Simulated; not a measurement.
**B2Cl2H4O2: one molecule under many settings**

How do the results and run time of B2Cl2H4O2 respond when the settings are drawn wide?

The runs use an electronic-structure code, Gaussian basis; the settings change from run to run.

## 1. The relaxed structure

The geometry comes from an earlier relaxation with PBE0-D4 in a triple-zeta def2 set; it is a stationary point, not always the lowest conformer.

10 atoms, charge 0, spin multiplicity 1.

Atoms are counted from 1 here; the program's logs count them from 0.

Bond lengths: Cl1–B2 1.816 Å, B2–O3 1.539 Å, B2–O6 1.539 Å, B2–H7 1.190 Å, O3–B4 1.549 Å, O3–H8 0.963 Å, B4–Cl5 1.788 Å, B4–O6 1.549 Å, B4–H9 1.196 Å, O6–H10 0.963 Å. Angles: Cl1–B2–O3 111.4°, Cl1–B2–O6 111.4°, Cl1–B2–H7 115.0°, O3–B2–O6 89.3°, O3–B2–H7 113.5°, O6–B2–H7 113.5°, B2–O3–B4 90.4°, B2–O3–H8 114.0°, B4–O3–H8 114.1°, O3–B4–Cl5 112.3°, O3–B4–O6 88.6°, O3–B4–H9 112.7°, Cl5–B4–O6 112.3°, Cl5–B4–H9 115.4°, O6–B4–H9 112.7°, B2–O6–B4 90.4°, B2–O6–H10 114.0°, B4–O6–H10 114.1°.

## 2. RPBE/aug-cc-pVDZ

Options: coordinates scaled by 1.05.

File in.yaml:

```yaml
crystal:
  periodic: [false, false, false]
  atoms:
    - {symbol: Cl, position_ang: [-1.790285, -1.453292, 1.012920]}
    - {symbol: B, position_ang: [-0.749187, 0.138126, 0.876539]}
    - {symbol: O, position_ang: [0.830843, -0.195485, 0.805452]}
    - {symbol: B, position_ang: [0.838083, 0.121125, -0.789380]}
    - {symbol: Cl, position_ang: [2.048482, 1.484574, -1.238405]}
    - {symbol: O, position_ang: [-0.685246, 0.671791, -0.647910]}
    - {symbol: H, position_ang: [-1.034048, 1.028401, 1.704955]}
    - {symbol: H, position_ang: [1.060262, -1.152867, 1.037061]}
    - {symbol: H, position_ang: [0.913668, -0.919325, -1.489088]}
    - {symbol: H, position_ang: [-1.345422, 0.223297, -1.269098]}
basis:
  gaussian: {orbitals: aug-cc-pVDZ}
hamiltonian: {xc: {name: RPBE}}
output: {forces: true}
```

Started as:

```
dft run in.yaml --threads 4 --pin off --events-out ev --progress --plain --max-ram 10444MiB
```

What it wrote, cut to the lines that bear on the results:

```text
Functional definition: RPBE
  name "RPBE"
  cite "Hammer, Hansen & Nørskov, Phys. Rev. B 59, 7413 (1999) doi:10.1103/PhysRevB.59.7413"
  cite "Perdew, Burke & Ernzerhof, Phys. Rev. Lett. 77, 3865 (1996) doi:10.1103/PhysRevLett.77.3865"
[...]
1646 factors; their error is unknown
[...]
mean field -30560.01528182 eV, -1123.0598472844 hartree, gradient 6.2e-5 eV, S^2 0.000000; 0 other end points of the search recorded, 0 dependent functions left out
[...]
reference -30560.01535346 eV, -1123.0598499174 hartree; 32, 32 occupied and 150, 150 virtual orbitals, 1646 factors
Total energy: -30560.01535346 eV, -1123.0598499174 hartree
Atom 0 at    -1.790285    -1.453292     1.012920 Å, force     0.582769     0.850300    -0.100535 eV/Å
Atom 1 at    -0.749187     0.138126     0.876539 Å, force    -0.188882    -0.209944     0.071831 eV/Å
Atom 2 at     0.830843    -0.195485     0.805452 Å, force    -0.278764    -0.808170    -0.194481 eV/Å
Atom 3 at     0.838083     0.121125    -0.789380 Å, force     0.160369    -0.249330    -0.315987 eV/Å
Atom 4 at     2.048482     1.484574    -1.238405 Å, force    -0.795784    -0.799612     0.352978 eV/Å
Atom 5 at    -0.685246     0.671791    -0.647910 Å, force    -0.276171    -0.809666    -0.192061 eV/Å
Atom 6 at    -1.034048     1.028401     1.704955 Å, force     0.258671    -0.687234    -0.679934 eV/Å
Atom 7 at     1.060262    -1.152867     1.037061 Å, force    -0.467605     1.377272    -0.478561 eV/Å
Atom 8 at     0.913668    -0.919325    -1.489088 Å, force    -0.053270     0.832248     0.552151 eV/Å
Atom 9 at    -1.345422     0.223297    -1.269098 Å, force     1.058667     0.504136     0.984599 eV/Å
Dipole moment:    -0.144352    -0.334361    -0.048946 e Å
```

Wall time 2.4 s (4 threads of Arm Neoverse V2, shared host).

Largest force 1.531 eV/Å, dipole 1.77 D.

## 3. PBE0/def2-mTZVP

Options: relativity set to none, the search for lower states set to full.

File in.yaml:

```yaml
crystal:
  periodic: [false, false, false]
  atoms:
    - {symbol: Cl, position_ang: [-1.705034, -1.384088, 0.964686]}
    - {symbol: B, position_ang: [-0.713512, 0.131549, 0.834799]}
    - {symbol: O, position_ang: [0.791279, -0.186176, 0.767097]}
    - {symbol: B, position_ang: [0.798175, 0.115357, -0.751790]}
    - {symbol: Cl, position_ang: [1.950936, 1.413880, -1.179434]}
    - {symbol: O, position_ang: [-0.652615, 0.639801, -0.617057]}
    - {symbol: H, position_ang: [-0.984807, 0.979429, 1.623767]}
    - {symbol: H, position_ang: [1.009773, -1.097968, 0.987677]}
    - {symbol: H, position_ang: [0.870160, -0.875548, -1.418179]}
    - {symbol: H, position_ang: [-1.281354, 0.212664, -1.208665]}
basis:
  gaussian: {orbitals: def2-mTZVP}
hamiltonian: {xc: {name: PBE0}, pseudopotentials: {relativity: none}}
scf: {lower_state_search: full}
```

Same command.

What it wrote:

```text
Functional definition: PBE0
  name "PBE0"
  cite "Adamo & Barone, J. Chem. Phys. 110, 6158 (1999) doi:10.1063/1.478522"
  cite "Perdew, Burke & Ernzerhof, Phys. Rev. Lett. 77, 3865 (1996) doi:10.1103/PhysRevLett.77.3865"
  parent pbe
  parameter a = 0.25
  parameter kappa = 0.804
  parameter beta = 0.06672455060314922
  exchange = (1 - a)*pbe_x(kappa = kappa, mu = beta*pi^2/3) + a*exact_x
  correlation = pbe_c(beta = beta)
1286 factors; their error is unknown
mean field evaluation 1: about -30544.6971 eV, gradient 5.6e1 eV
mean field evaluation 2: about -30539.2112 eV, gradient 8.0e1 eV
mean field evaluation 4: about -30549.8182 eV, gradient 1.8e0 eV
mean field evaluation 8: about -30549.8244 eV, gradient 1.0e-1 eV
mean field evaluation 16: about -30549.9485 eV, gradient 8.3e-5 eV
mean field -30549.94849417 eV, -1122.6898996618 hartree, gradient 8.3e-5 eV, S^2 0.000000; 0 other end points of the search recorded, 0 dependent functions left out
reference -30549.94852704 eV, -1122.6899008698 hartree; 32, 32 occupied and 110, 110 virtual orbitals, 1286 factors
Total energy: -30549.94852704 eV, -1122.6899008698 hartree
```

It took 1.5 s on 4 threads of Arm Neoverse V2, shared host.

## 4. B97M-V/aug-cc-pVDZ

in.yaml: that of step 3 with these lines changed.

```diff
@@ -14,4 +14,3 @@
 basis:
-  gaussian: {orbitals: def2-mTZVP}
-hamiltonian: {xc: {name: PBE0}, pseudopotentials: {relativity: none}}
-scf: {lower_state_search: full}
+  gaussian: {orbitals: aug-cc-pVDZ}
+hamiltonian: {xc: {name: B97M-V}}
```

The command is unchanged.

What it wrote, cut to the lines that bear on the results:

```text
Functional definition: B97M-V
  name "B97M-V"
  cite "Mardirossian & Head-Gordon, J. Chem. Phys. 142, 074111 (2015) doi:10.1063/1.4907719"
  cite "Becke, J. Chem. Phys. 107, 8554 (1997) doi:10.1063/1.475007"
  cite "Vydrov & Van Voorhis, J. Chem. Phys. 133, 244103 (2010) doi:10.1063/1.3521275"
  # Of w^i u^j: cxij and so on, Table III.
[...]
  gx(w, u) = cx00 + cx01*u + cx02*u^2 + (cx10 + cx11*u)*w
  gss(w, u) = css00 + css02*u^2 + css10*w + (css32*w^3 + css42*w^4)*u^2
  gos(w, u) = cos00 + cos01*u + cos03*u^3 + cos10*w + cos32*w^3*u^2
[...]
      + integral(e_c_pw_mod_opposite_spin*gos(b97_w_opposite, b97_u_opposite)) + vv10(b, c)
1646 factors; their error is unknown
[...]
mean field -30556.05132276 eV, -1122.9141744758 hartree, gradient 3.4e-5 eV, S^2 0.000000; 0 other end points of the search recorded, 0 dependent functions left out
reference -30556.05144638 eV, -1122.9141790189 hartree; 32, 32 occupied and 150, 150 virtual orbitals, 1646 factors
Total energy: -30556.05144638 eV, -1122.9141790189 hartree
```

Run time: 8 s. Hardware: 4 threads of Arm Neoverse V2, shared host.

## 5. SPW92/pcseg-2

This run has atoms shaken by 0.03 Å.

File in.yaml:

```yaml
crystal:
  periodic: [false, false, false]
  atoms:
    - {symbol: Cl, position_ang: [-1.630671, -1.423966, 0.962758]}
    - {symbol: B, position_ang: [-0.783825, 0.119762, 0.868161]}
    - {symbol: O, position_ang: [0.804427, -0.247416, 0.735060]}
    - {symbol: B, position_ang: [0.782913, 0.109245, -0.786761]}
    - {symbol: Cl, position_ang: [1.940249, 1.348714, -1.202318]}
    - {symbol: O, position_ang: [-0.659681, 0.583984, -0.594007]}
    - {symbol: H, position_ang: [-0.963792, 0.975168, 1.586406]}
    - {symbol: H, position_ang: [0.997101, -1.088354, 1.014612]}
    - {symbol: H, position_ang: [0.836415, -0.899625, -1.391150]}
    - {symbol: H, position_ang: [-1.316886, 0.130554, -1.218829]}
basis:
  gaussian: {orbitals: pcseg-2}
hamiltonian: {xc: {name: SPW92}}
output: {forces: true}
```

The command is unchanged.

What it wrote, cut to the lines that bear on the results:

```text
Functional definition: SPW92
  name "SPW92"
  cite "Dirac, Proc. Camb. Phil. Soc. 26, 376 (1930) doi:10.1017/S0305004100016108"
  cite "Slater, Phys. Rev. 81, 385 (1951) doi:10.1103/PhysRev.81.385"
  cite "Perdew & Wang, Phys. Rev. B 45, 13244 (1992) doi:10.1103/PhysRevB.45.13244"
[...]
1412 factors; their error is unknown
[...]
mean field -30439.69896905 eV, -1118.6383043437 hartree, gradient 3.4e-5 eV, S^2 0.000000; 0 other end points of the search recorded, 0 dependent functions left out
[...]
reference -30439.69901276 eV, -1118.6383059499 hartree; 32, 32 occupied and 212, 212 virtual orbitals, 1412 factors
Total energy: -30439.69901276 eV, -1118.6383059499 hartree
Atom 0 at    -1.630671    -1.423966     0.962758 Å, force    -0.649538    -0.359288     0.259057 eV/Å
Atom 1 at    -0.783825     0.119762     0.868161 Å, force     2.357199    -1.392629    -2.085052 eV/Å
Atom 2 at     0.804427    -0.247416     0.735060 Å, force    -1.635235     4.583056    -0.838205 eV/Å
Atom 3 at     0.782913     0.109245    -0.786761 Å, force    -0.423977    -0.760310     1.425341 eV/Å
Atom 4 at     1.940249     1.348714    -1.202318 Å, force     0.251029     0.509199    -0.164837 eV/Å
Atom 5 at    -0.659681     0.583984    -0.594007 Å, force    -1.447885    -0.240417    -1.179642 eV/Å
Atom 6 at    -0.963792     0.975168     1.586406 Å, force    -0.490658     1.187894     1.283626 eV/Å
Atom 7 at     0.997101    -1.088354     1.014612 Å, force     0.948595    -3.780197     0.971387 eV/Å
Atom 8 at     0.836415    -0.899625    -1.391150 Å, force     0.042672    -0.474890    -0.674513 eV/Å
Atom 9 at    -1.316886     0.130554    -1.218829 Å, force     1.047799     0.727580     1.002837 eV/Å
Dipole moment:    -0.276343    -0.318828    -0.034331 e Å
```

Run time: 1.6 s. Hardware: 4 threads of Arm Neoverse V2, shared host.

Largest force 4.938 eV/Å, dipole 2.03 D.

## 6. wB97M-V/def2-TZVPP

Set apart from the defaults: the search for lower states set to full.

File in.yaml:

```yaml
crystal:
  periodic: [false, false, false]
  atoms:
    - {symbol: Cl, position_ang: [-1.705034, -1.384088, 0.964686]}
    - {symbol: B, position_ang: [-0.713512, 0.131549, 0.834799]}
    - {symbol: O, position_ang: [0.791279, -0.186176, 0.767097]}
    - {symbol: B, position_ang: [0.798175, 0.115357, -0.751790]}
    - {symbol: Cl, position_ang: [1.950936, 1.413880, -1.179434]}
    - {symbol: O, position_ang: [-0.652615, 0.639801, -0.617057]}
    - {symbol: H, position_ang: [-0.984807, 0.979429, 1.623767]}
    - {symbol: H, position_ang: [1.009773, -1.097968, 0.987677]}
    - {symbol: H, position_ang: [0.870160, -0.875548, -1.418179]}
    - {symbol: H, position_ang: [-1.281354, 0.212664, -1.208665]}
basis:
  gaussian: {orbitals: def2-TZVPP}
hamiltonian: {xc: {name: wB97M-V}}
scf: {lower_state_search: full}
output: {forces: true}
```

Same command.

What it wrote, cut to the lines that bear on the results:

```text
Functional definition: wB97M-V
  name "wB97M-V"
  cite "Mardirossian & Head-Gordon, J. Chem. Phys. 144, 214110 (2016) doi:10.1063/1.4952647"
  cite "Becke, J. Chem. Phys. 107, 8554 (1997) doi:10.1063/1.475007"
  cite "Vydrov & Van Voorhis, J. Chem. Phys. 133, 244103 (2010) doi:10.1063/1.3521275"
  # Of w^i u^j: cxij and so on, Table III.
[...]
  gx(w, u) = 1 - cx + cx01*u + cx10*w
  gss(w, u) = css00 + css04*u^4 + css10*w + css20*w^2 + css43*w^4*u^3
  gos(w, u) = cos00 + cos10*w + (cos20 + cos21*u)*w^2 + (cos60 + cos61*u)*w^6
[...]
      + integral(e_c_pw_mod_opposite_spin*gos(b97_w_opposite, b97_u_opposite)) + vv10(b, c)
1496 factors; their error is unknown
312 factors; integrals over basis functions are off by at most 1.3e-5 eV
[...]
Atom 0 at    -1.705034    -1.384088     0.964686 Å, force    -0.037899    -0.092385    -0.015615 eV/Å
Atom 1 at    -0.713512     0.131549     0.834799 Å, force    -0.129754     0.224513     0.269442 eV/Å
Atom 2 at     0.791279    -0.186176     0.767097 Å, force     0.136656    -0.129430     0.121086 eV/Å
Atom 3 at     0.798175     0.115357    -0.751790 Å, force     0.085087    -0.204616    -0.210772 eV/Å
Atom 4 at     1.950936     1.413880    -1.179434 Å, force     0.065243     0.089035    -0.014923 eV/Å
Atom 5 at    -0.652615     0.639801    -0.617057 Å, force    -0.154297     0.036985    -0.157904 eV/Å
Atom 6 at    -0.984807     0.979429     1.623767 Å, force     0.039999    -0.103801    -0.103678 eV/Å
Atom 7 at     1.009773    -1.097968     0.987677 Å, force    -0.004362     0.044948     0.000760 eV/Å
Atom 8 at     0.870160    -0.875548    -1.418179 Å, force    -0.022390     0.104750     0.085814 eV/Å
Atom 9 at    -1.281354     0.212664    -1.208665 Å, force     0.021718     0.030001     0.025789 eV/Å
Dipole moment:    -0.149058    -0.354171    -0.055857 e Å
```

Run time: 12 s. Hardware: 4 threads of Arm Neoverse V2, shared host; peak memory 1.1 GiB.

Largest force 0.374 eV/Å, dipole 1.87 D.

(Continued in part 2 of 2.)
